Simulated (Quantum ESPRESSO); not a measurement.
## InAg under changes of volume

One of the cells (20.797 Å³/atom); the others are scaled copies at fixed shape and fractional positions:

```
CELL_PARAMETERS angstrom
3.46479 0.00000 0.00000
0.00000 3.46479 0.00000
0.00000 0.00000 3.46479
ATOMIC_POSITIONS crystal
In 0.50000 0.50000 0.50000
Ag 0.00000 0.00000 0.00000
```

The cell comes from a database or a generator and needn't be the stable form of this composition.

- Program: Quantum ESPRESSO 7.5
- Functional: PBEsol
- Potentials or basis: GBRV 1.5 PBEsol
- Cutoff: 762 eV
- Density cutoff: 6095 eV
- k mesh: 8 × 8 × 8
- Occupations: fermi-dirac, width 0.05 eV
- Spin: no spin polarisation

| volume (Å³/atom) | energy over the lowest point (meV/atom) | pressure (GPa) |
| --- | --- | --- |
| 19.549 | 2.43 | 1.4 |
| 19.965 | 0.00 | -0.3 |
| 20.381 | ? | ? |
| 20.797 | 7.08 | -3.0 |
| 21.213 | 15.44 | -4.0 |
| 21.629 | 26.29 | -4.9 |
| 22.045 | 39.32 | -5.7 |

Question: What does the run at 20.381 Å³/atom give?

Answer: Energy over the lowest point 1.78 meV/atom; pressure -1.7 GPa.

Worked out: A Birch-Murnaghan fit of order 3 (a polynomial in V^(-2/3)) to the other rows has its minimum at 19.99 Å³/atom with B0 = V·E''(V) = 77 GPa and B' = 6.8. It gives 1.76 meV/atom at 20.381 Å³/atom, against the run's 1.78, and -dE/dV = -1.4 GPa, against -1.7.

Energies are extrapolated to zero smearing.

Timing: 7 timed runs behind this (PBEsol single point; inputs of 2 atoms) took 11 to 14 s of wall time each (median 12 s), on 2 MPI ranks of Intel Xeon 6975P-C (Granite Rapids). Launch command: `OMP_NUM_THREADS=1 mpirun -n 2 pw.x -nk 2 -in pw.in > pw.out`. The hosts were shared, so the times are rough.
